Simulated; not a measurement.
# Y3Co: one candidate structure, part 2 of 2

Where does Y3Co go from the start given, structure listed in a database for this formula (Pmn2_1, No. 31)?

DFT PBE, scalar-relativistic, plane waves, PAW. The steps go on from the part before.

## 3. The relaxation

Input file input.yaml:

```yaml
crystal:
  lattice:
    - [9.54656752, 0.0, 0.0]
    - [0.0, 6.9908871202, 0.0]
    - [0.0, 0.0, 6.3346708702]
  atoms:
    - { symbol: "Y", position: [0.68091884, 0.4241268, 0.32137558] }
    - { symbol: "Y", position: [0.31906678, 0.92404602, 0.17855092] }
    - { symbol: "Y", position: [0.18093322, 0.07595398, 0.67855092] }
    - { symbol: "Y", position: [0.81908116, 0.5758732, 0.82137558] }
    - { symbol: "Y", position: [0.81906678, 0.07595398, 0.67855092] }
    - { symbol: "Y", position: [0.18091884, 0.5758732, 0.82137558] }
    - { symbol: "Y", position: [0.31908116, 0.4241268, 0.32137558] }
    - { symbol: "Y", position: [0.68093322, 0.92404602, 0.17855092] }
    - { symbol: "Y", position: [0.5, 0.29472203, 0.8595398] }
    - { symbol: "Y", position: [0.5, 0.7946136, 0.64055556] }
    - { symbol: "Y", position: [0.0, 0.2053864, 0.14055556] }
    - { symbol: "Y", position: [0.0, 0.70527796, 0.3595398] }
    - { symbol: Co, position: [0.5, 0.637223, 0.04450862] }
    - { symbol: Co, position: [0.5, 0.13717992, 0.45550128] }
    - { symbol: Co, position: [0.0, 0.86282008, 0.95550128] }
    - { symbol: Co, position: [0.0, 0.362777, 0.54450862] }
basis:
  ecutwfc: 420
kpoints:
  mp_grid: { grid: [4, 6, 6] }
hamiltonian:
  xc: pbe
scf:
  occupations: { method: gaussian, width: 0.1 }
output:
  forces: true
  stress: true
  eigenvalues: true
relax:
  adjacent_minimum: "off"
  f_tol: 0.01
  max_steps: 80
  cell: { stress_tol: 0.05 }
```

The run is started by

```
$ dft run input.yaml --threads 8 --pin off --max-ram 20480MiB --backend cpu --events-out ev --progress --plain --runs-dir out
```

Standard output:

```text
Warning: RAYON_NUM_THREADS=8 ignored (pool sized by the plan → 8); use --threads N
Engine: dft, x86_64-unknown-linux-gnu
Pseudopotentials: kind: paw
Pseudopotential: Y, paw, valence charge 11, recommended cutoff 420 eV (normal), Y.paw
Pseudopotential: Co, paw, valence charge 17, recommended cutoff 420 eV (normal), Co.paw
Functional definition: PBE
  parameter kappa = 0.804
  parameter beta = 0.06672455060314922
  exchange = pbe_x(kappa = kappa, mu = beta*pi^2/3)
  correlation = pbe_c(beta = beta)
Crystal: 16 atoms, lattice volume = 422.769 Å³
Basis set: ecut = 420 eV, 8265 PW (Γ), exchange–correlation on 128×96×90 points (8 copies of the dense FFT grid, shifted against one another)
Bands: 120, of which v1, the nominal top of the filled ones, is band 100 counted from 1 (99 counted from 0)
Symmetry: 4 space group operations
Space group: Pmn21 (ITA 31), of the structure as read, at distance tolerance 7.5e-5 Å
k-points: 48 of 144 (time reversal used)
Non-local potential: Y, projectors of the file, l = 0: 3, l = 1: 2, l = 2: 2, l = 3: 1
Non-local potential: Co, projectors of the file, l = 0: 3, l = 1: 2, l = 2: 3, l = 3: 1
PAW form: soft (Blöchl's): semilocal exchange-correlation on the pseudo side does not see the compensation charge
PAW one-centre angular grid: Y, 590 points (default); XC on 64 Gauss nodes
PAW one-centre angular grid: Co, 590 points (default); XC on 64 Gauss nodes
Initial density: superposition of atomic densities (neutral atoms: chi_scale 0, normalization atom), corrected by the library's trained network
Initial wavefunctions: pseudopotential atomic-orbital guess
Functional: x = pbe(κ = 0.804, μ = 0.2195149727645171), c = pbe(β = 0.06672455060314922)
SCF iter   1: F=—  HF=-66691.007217 eV  |F-HF|=—  |Δ(HF+E_count)|=         —  Δρ=5.91e-3  dr2=1.57e-1  ethr=1.77e-3  ⟨swp⟩=6.9  Hψ=21044  notcnv=0
preconditioner: auto → Kerker (q_TF=auto, 2.408 Å⁻¹)  [metal: Δε(μ)=0.013 eV  Ē_g=2.516 eV  σ=0.100 eV  W_gap=0.07  n_scr=106 (ndim 8)  ℏωp=15.3 eV  f_vac=0.000  D(μ)=20.72/eV (n_scr^D=196)]
SCF iter   2: F=—  HF=-66691.023841 eV  |F-HF|=—  |Δ(HF+E_count)|=   1.66e-2  Δρ=2.56e-3  dr2=3.41e-2  ethr=7.87e-5  ⟨swp⟩=1.4  Hψ=6655  notcnv=0
SCF iter   3: F=—  HF=-66691.020789 eV  |F-HF|=—  |Δ(HF+E_count)|=   3.05e-3  Δρ=1.17e-3  dr2=1.04e-2  ethr=1.70e-5  ⟨swp⟩=1.1  Hψ=5338  notcnv=0
SCF iter   4: F=—  HF=-66691.019552 eV  |F-HF|=—  |Δ(HF+E_count)|=   1.24e-3  Δρ=2.67e-4  dr2=2.85e-4  ethr=5.18e-6  ⟨swp⟩=2.0  Hψ=7048  notcnv=0
SCF iter   5: F=—  HF=-66691.019527 eV  |F-HF|=—  |Δ(HF+E_count)|=   2.44e-5  Δρ=1.04e-4  dr2=3.52e-5  ethr=1.43e-7  ⟨swp⟩=2.0  Hψ=6816  notcnv=0
SCF iter   6: F=—  HF=-66691.019829 eV  |F-HF|=—  |Δ(HF+E_count)|=   3.01e-4  Δρ=5.26e-5  dr2=7.88e-6  ethr=1.76e-8  ⟨swp⟩=2.0  Hψ=6815  notcnv=0
SCF iter   7: F=—  HF=-66691.019828 eV  |F-HF|=—  |Δ(HF+E_count)|=   6.42e-7  Δρ=7.63e-6  dr2=3.58e-7  ethr=3.94e-9  ⟨swp⟩=2.0  Hψ=6586  notcnv=0
SCF iter   8: F=—  HF=-66691.019828 eV  |F-HF|=—  |Δ(HF+E_count)|=   1.80e-8  Δρ=8.82e-6  dr2=2.26e-7  ethr=5.00e-11  ⟨swp⟩=8.9  Hψ=22700  notcnv=0
SCF iter   9: F=-66691.019828 eV  HF=-66691.019828 eV  |F-HF|=2.07e-8  |Δ(HF+E_count)|=   1.62e-8  Δρ=2.71e-6  dr2=1.99e-8  ethr=5.00e-11  ⟨swp⟩=2.0  Hψ=16601  notcnv=0
SCF 1 converged in 9 iterations: F = -66691.019828 eV  dr2 = 1.99e-8
relax step   1: F+E_penalty+E_count = -66691.01982809 eV  Δ(F+E_penalty+E_count) = +0.000e0 eV  max|allowed force component| = 7.644e-2 eV/Å  Δτ_max = 0.0000 Å  P = -0.980 GPa  Ω = 422.769 Å³  (9 SCF iters, dr2 threshold 1.00e-7 eV, accepted)
[... 14 lines left out ...]
relax step   2: F+E_penalty+E_count = -66690.99718255 eV  Δ(F+E_penalty+E_count) = +2.265e-2 eV  max|allowed force component| = 1.509e-1 eV/Å  Δτ_max = 0.0437 Å  P = +1.047 GPa  Ω = 406.506 Å³  energy of the carried Pulay correction = +1.926e-3 eV  (7 SCF iters, dr2 threshold 1.60e-6 eV, rejected (line search))
[... 15 lines left out ...]
relax step   3: F+E_penalty+E_count = -66691.04636293 eV  Δ(F+E_penalty+E_count) = -2.653e-2 eV  max|allowed force component| = 2.101e-2 eV/Å  Δτ_max = 0.0097 Å  P = -0.120 GPa  Ω = 416.147 Å³  energy of the carried Pulay correction = +7.752e-4 eV  (10 SCF iters, accepted)
[... 11 lines left out ...]
relax step   4: F+E_penalty+E_count = -66691.04730177 eV  Δ(F+E_penalty+E_count) = -9.388e-4 eV  max|allowed force component| = 4.781e-3 eV/Å  Δτ_max = 0.0063 Å  P = +0.001 GPa  Ω = 415.253 Å³  energy of the carried Pulay correction = +8.808e-4 eV  (6 SCF iters, dr2 threshold 5.85e-8 eV, accepted)
[... 11 lines left out ...]
relax step   5: F+E_penalty+E_count = -66691.04649236 eV  Δ(F+E_penalty+E_count) = +8.094e-4 eV  max|allowed force component| = 4.780e-3 eV/Å  Δτ_max = 0.0000 Å  P = -0.001 GPa  Ω = 415.253 Å³  stress off target by 2.01e-2 GPa  SCF on the basis re-selected at this cell (its energy is not comparable with the rows above)  (6 SCF iters)
basis re-selected at this cell: Δ(F+E_penalty+E_count) = +8.094e-4 eV, ΔP = -0.002 GPa vs the last step (what re-selecting the basis moved, of the pressure what is left beyond the Pulay correction that the steps carried, after the strain that the cell walked since its last selection, with what the two solves' SCF thresholds leave and, on support functions, any second-order correction that the steps lacked; it is no measure of the basis error at this ecutwfc). This SCF's stress stands 2.01e-2 GPa from its target on what of the cell is left free (relax.cell.stress_tol is 5.00e-2 GPa) and its largest allowed force component is 4.78e-3 eV/Å (relax.f_tol is 1.00e-2 eV/Å): within both
SCF converged after 6 iterations
Free energy (F): -66691.046492 eV
Harris-Foulkes:  -66691.046492 eV  (|F-HF|=5.82e-11)
Internal energy: -66690.943709 eV  (E = F + TS)
E sigma→0 (E₀):  -66690.995101 eV
Entropy (-TS):   -0.102783 eV (-6.424 meV/atom)
Fermi energy:    10.858156 eV
--- Per-component energies (eV) ---
  E_band       = -2710.078699
  E_kinetic    = 5500.082086
  E_local      = -24693.920858  (includes V_loc(G=0)·N_el)
  E_nonlocal   = 2427.591974
  E_hartree    = 9947.169172
  E_xc         = -2717.006054
  E_vxc        = -3210.690116  (∫ρ·V_xc dr)
  E_paw        = -39981.407183  (= ΣΔE_a)
  E_vpaw       = -2627.481679  (= ΣTr[D̂ρ^β])
  E_aug_tail   = 0.000335  (compensation charges beyond the density's cutoff)
  E_ewald      = -17173.453181
  E_smearing   = -0.102783  (= −TS)
  E_closure    = -0.000000  (closes the sum)
  Σ components = -66691.046492   (vs F -66691.046492, Δ=0.00e0)
--- Forces (eV/Å), atoms counted from 1 ---
  atom   1  Y      0.00039961    -0.00138784     0.00312523
  atom   2  Y     -0.00040409    -0.00138720    -0.00311060
  atom   3  Y      0.00040409     0.00138720    -0.00311060
  atom   4  Y     -0.00039961     0.00138784     0.00312523
  atom   5  Y     -0.00040409     0.00138720    -0.00311060
  atom   6  Y      0.00039961     0.00138784     0.00312523
  atom   7  Y     -0.00039961    -0.00138784     0.00312523
  atom   8  Y      0.00040409    -0.00138720    -0.00311060
  atom   9  Y      0.00000000     0.00476296     0.00230416
  atom  10  Y      0.00000000     0.00478046    -0.00231689
  atom  11  Y      0.00000000    -0.00478046    -0.00231689
  atom  12  Y      0.00000000    -0.00476296     0.00230416
  atom  13  Co     0.00000000     0.00102135     0.00237249
  atom  14  Co     0.00000000     0.00102812    -0.00238905
  atom  15  Co    -0.00000000    -0.00102812    -0.00238905
  atom  16  Co     0.00000000    -0.00102135     0.00237249
  max |Σ_I F_I| component: 4.97e-8 eV/Å
--- Stress (GPa, compression-positive) ---
        0.020138       0.000000       0.000000
        0.000000      -0.011955       0.000000
        0.000000       0.000000      -0.010872
  P = ⅓ Tr σ = -0.0009 GPa (-0.009 kbar)
--- Band table (eV; the first three rows and the last of 48) ---
  k-point 0: bands = ["-83.4307", "-83.4307", "-83.4307", "-83.4307", "-46.7841", "-46.7841", "-46.7839", "-46.7839", "-46.7602", "-46.7602", "-46.7601", "-46.7601", "-46.6818", "-46.6818", "-46.6817", "-46.6817", "-31.5969", "-31.5637", "-31.5492", "-31.5463", "-31.5396", "-31.5305", "-31.5271", "-31.5197", "-31.5144", "-31.5008", "-31.5004", "-31.4998", "-11.8460", "-11.8371", "-11.8337", "-11.7925", "-11.7824", "-11.7747", "-11.7527", "-11.7380", "-11.7380", "-11.7117", "-11.7101", "-11.6896", "-11.6690", "-11.6605", "-11.6010", "-11.5944", "-11.5636", "-11.5465", "-11.5366", "-11.5155", "-11.4936", "-11.4896", "-11.4814", "-11.4717", "-11.4707", "-11.4528", "-11.4383", "-11.4258", "-11.4197", "-11.4126", "-11.3959", "-11.3833", "-11.3685", "-11.3675", "-11.3542", "-11.3311", "5.5910", "7.2571", "7.8976", "8.3232", "8.4317", "8.6577", "8.8228", "8.8306", "8.8587", "8.9482", "9.0161", "9.1484", "9.2193", "9.2304", "9.2875", "9.3094", "9.4389", "9.4650", "9.4803", "9.4942", "9.4986", "9.5060", "9.5388", "9.6261", "9.6271", "9.6570", "9.7081", "9.7249", "10.1155", "10.3916", "10.4084", "10.5159", "10.5230", "10.7323", "10.7429", "10.7737", "10.8096", "10.8213", "11.1500", "11.1905", "11.2039", "11.2306", "11.4399", "11.4632", "11.5383", "11.5802", "11.8061", "12.0354", "12.1002", "12.1167", "12.1281", "12.4221", "12.5454", "12.6908", "12.8228", "13.0063"]
[... 3 lines left out ...]
--- Relaxed structure (4 steps of the walk, 3 accepted, 1 SCFs on fresh bases) ---
  F+E_penalty+E_count = -66691.04649236 eV   max|allowed force component| = 4.780e-3 eV/Å   (the final SCF, on the basis selected at the relaxed cell)
  cell:  # Å, volume = 415.2526 Å³
    - [9.474754472264, 5.45212279570834e-18, -7.857092104308756e-84]
    - [3.9925528154926046e-18, 6.971551894069011, 1.9178985493708702e-84]
    - [-5.213611318766758e-84, 1.7378704395889192e-84, 6.2865874623084705]
  atoms:
    - { symbol: Y, position: [0.6813949223896507, 0.4236941449590146, 0.3224532326089506] }
    - { symbol: Y, position: [0.31860501414253084, 0.9236941992587374, 0.17753576621256892] }
    - { symbol: Y, position: [0.18139498585746916, 0.0763058007412624, 0.6775357662125688] }
    - { symbol: Y, position: [0.8186050776103493, 0.5763058550409852, 0.8224532326089505] }
    - { symbol: Y, position: [0.8186050141425308, 0.0763058007412624, 0.6775357662125688] }
    - { symbol: Y, position: [0.1813949223896507, 0.5763058550409852, 0.8224532326089505] }
    - { symbol: Y, position: [0.31860507761034923, 0.4236941449590146, 0.3224532326089506] }
    - { symbol: Y, position: [0.681394985857469, 0.9236941992587374, 0.17753576621256892] }
    - { symbol: Y, position: [0.5, 0.29444755340763423, 0.8575592337847179] }
    - { symbol: Y, position: [0.5, 0.7944468970498547, 0.6424303911232198] }
    - { symbol: Y, position: [-6.776548656736532e-21, 0.20555310295014523, 0.14243039112321987] }
    - { symbol: Y, position: [-1.1157798133889363e-20, 0.7055524465923655, 0.357559233784718] }
    - { symbol: Co, position: [0.5, 0.6372579988476181, 0.04490991720904057] }
    - { symbol: Co, position: [0.5, 0.1372576848111611, 0.45508072023998253] }
    - { symbol: Co, position: [3.1611739693646223e-21, 0.8627423151888387, 0.9550807202399824] }
    - { symbol: Co, position: [1.422718635805143e-21, 0.3627420011523816, 0.5449099172090405] }
```

Run time: 92 s. Hardware: 8 threads of Intel Xeon 6975P-C (Granite Rapids), shared host; peak memory 3.3 GiB.

Step by step:

```
step  energy from step 1 (eV/cell)  largest force component (eV/Å)  pressure (GPa)  volume (Å³)
   1                        0.0000                          0.0764           -0.98       422.77
   2                        0.0226                          0.1509            1.05       406.51
   3                       -0.0265                          0.0210           -0.12       416.15
   4                       -0.0275                          0.0048            0.00       415.25
   5                       -0.0267                          0.0048            0.00       415.25
```

Step 1 is the start. Step 5 repeats the geometry before it on a plane-wave basis chosen anew for that cell, so its energy need not be comparable with the rows above. Step 2 was tried and not accepted.

|  | before | after | change |
| --- | --- | --- | --- |
| a (Å) | 9.547 | 9.475 | -0.8 % |
| b (Å) | 6.991 | 6.972 | -0.3 % |
| c (Å) | 6.335 | 6.287 | -0.8 % |
| volume (Å³/atom) | 26.42 | 25.95 | -1.8 % |
| shortest distance (Å) | 2.666 | 2.664 | 0.0 % |
| space group (0.01 Å) | Pnma | Pnma | same |

## 4. The same system, input altered

Input file input.yaml:

```yaml
crystal:
  lattice:
    - [9.4747544723, 0.0, 0.0]
    - [0.0, 6.9715518941, 0.0]
    - [0.0, 0.0, 6.2865874623]
  atoms:
    - { symbol: "Y", position: [0.6813949224, 0.423694145, 0.3224532326] }
    - { symbol: "Y", position: [0.3186050141, 0.9236941993, 0.1775357662] }
    - { symbol: "Y", position: [0.1813949859, 0.0763058007, 0.6775357662] }
    - { symbol: "Y", position: [0.8186050776, 0.576305855, 0.8224532326] }
    - { symbol: "Y", position: [0.8186050141, 0.0763058007, 0.6775357662] }
    - { symbol: "Y", position: [0.1813949224, 0.576305855, 0.8224532326] }
    - { symbol: "Y", position: [0.3186050776, 0.423694145, 0.3224532326] }
    - { symbol: "Y", position: [0.6813949859, 0.9236941993, 0.1775357662] }
    - { symbol: "Y", position: [0.5, 0.2944475534, 0.8575592338] }
    - { symbol: "Y", position: [0.5, 0.794446897, 0.6424303911] }
    - { symbol: "Y", position: [0.0, 0.205553103, 0.1424303911] }
    - { symbol: "Y", position: [0.0, 0.7055524466, 0.3575592338] }
    - { symbol: Co, position: [0.5, 0.6372579988, 0.0449099172] }
    - { symbol: Co, position: [0.5, 0.1372576848, 0.4550807202] }
    - { symbol: Co, position: [0.0, 0.8627423152, 0.9550807202] }
    - { symbol: Co, position: [0.0, 0.3627420012, 0.5449099172] }
basis:
  ecutwfc: 420
kpoints:
  mp_grid: { grid: [4, 6, 6] }
hamiltonian:
  xc: pbe
scf:
  max_iter: 60
output:
  forces: true
  eigenvalues: true
  stress: true
```

The run is started by

```
$ dft run input.yaml --threads 8 --pin off --max-ram 20480MiB --backend cpu --events-out ev --progress --plain --runs-dir out
```

Standard output:

```text
Error: YAML parse error: `scf.occupations.method` is required: fixed only where the cell keeps a band gap throughout the run, explicit beside scf.occupations.values (under evaluate: without them), else a smearing such as fermi_dirac (scf.occupations.width is optional; its entry in the input reference gives the default)
```

It took 0.02 s on 8 threads of Intel Xeon 6975P-C (Granite Rapids), shared host; peak memory 0.027 GiB.

## 5. Diagnosis

Nothing was computed: the input was turned down at the start. The line that matters: «`scf.occupations.method` is required: fixed only where the cell keeps a band gap throughout the run, explicit beside scf.occupations.values (under evaluate: without them) ...»


Remedy: set scf.occupations.method to gaussian and scf.occupations.width to 0.1.

## 6. Results

The summary covers parts 1 to 2. Changes of volume or cell count from the first structure of part 1.

Formation energies count from the elements, computed with the same settings in runs not shown here.

```
                          quantity                                                                      value
                              cell  a = 6.972 Å, b = 9.475 Å, c = 6.287 Å, α = 90.00°, β = 90.00°, γ = 90.00°
                       space group                                                              Pnma (No. 62)
                            volume                                                              25.95 Å³/atom
                   gap on the mesh                                                               none (metal)
formation energy from the elements                                                             -0.147 eV/atom
```

In words: With -0.15 eV/atom it lies under the elements, which doesn't yet make it stable against other compounds of them. A spin-polarised run here lost its starting moments, which speaks against magnetism, though one start doesn't rule it out.
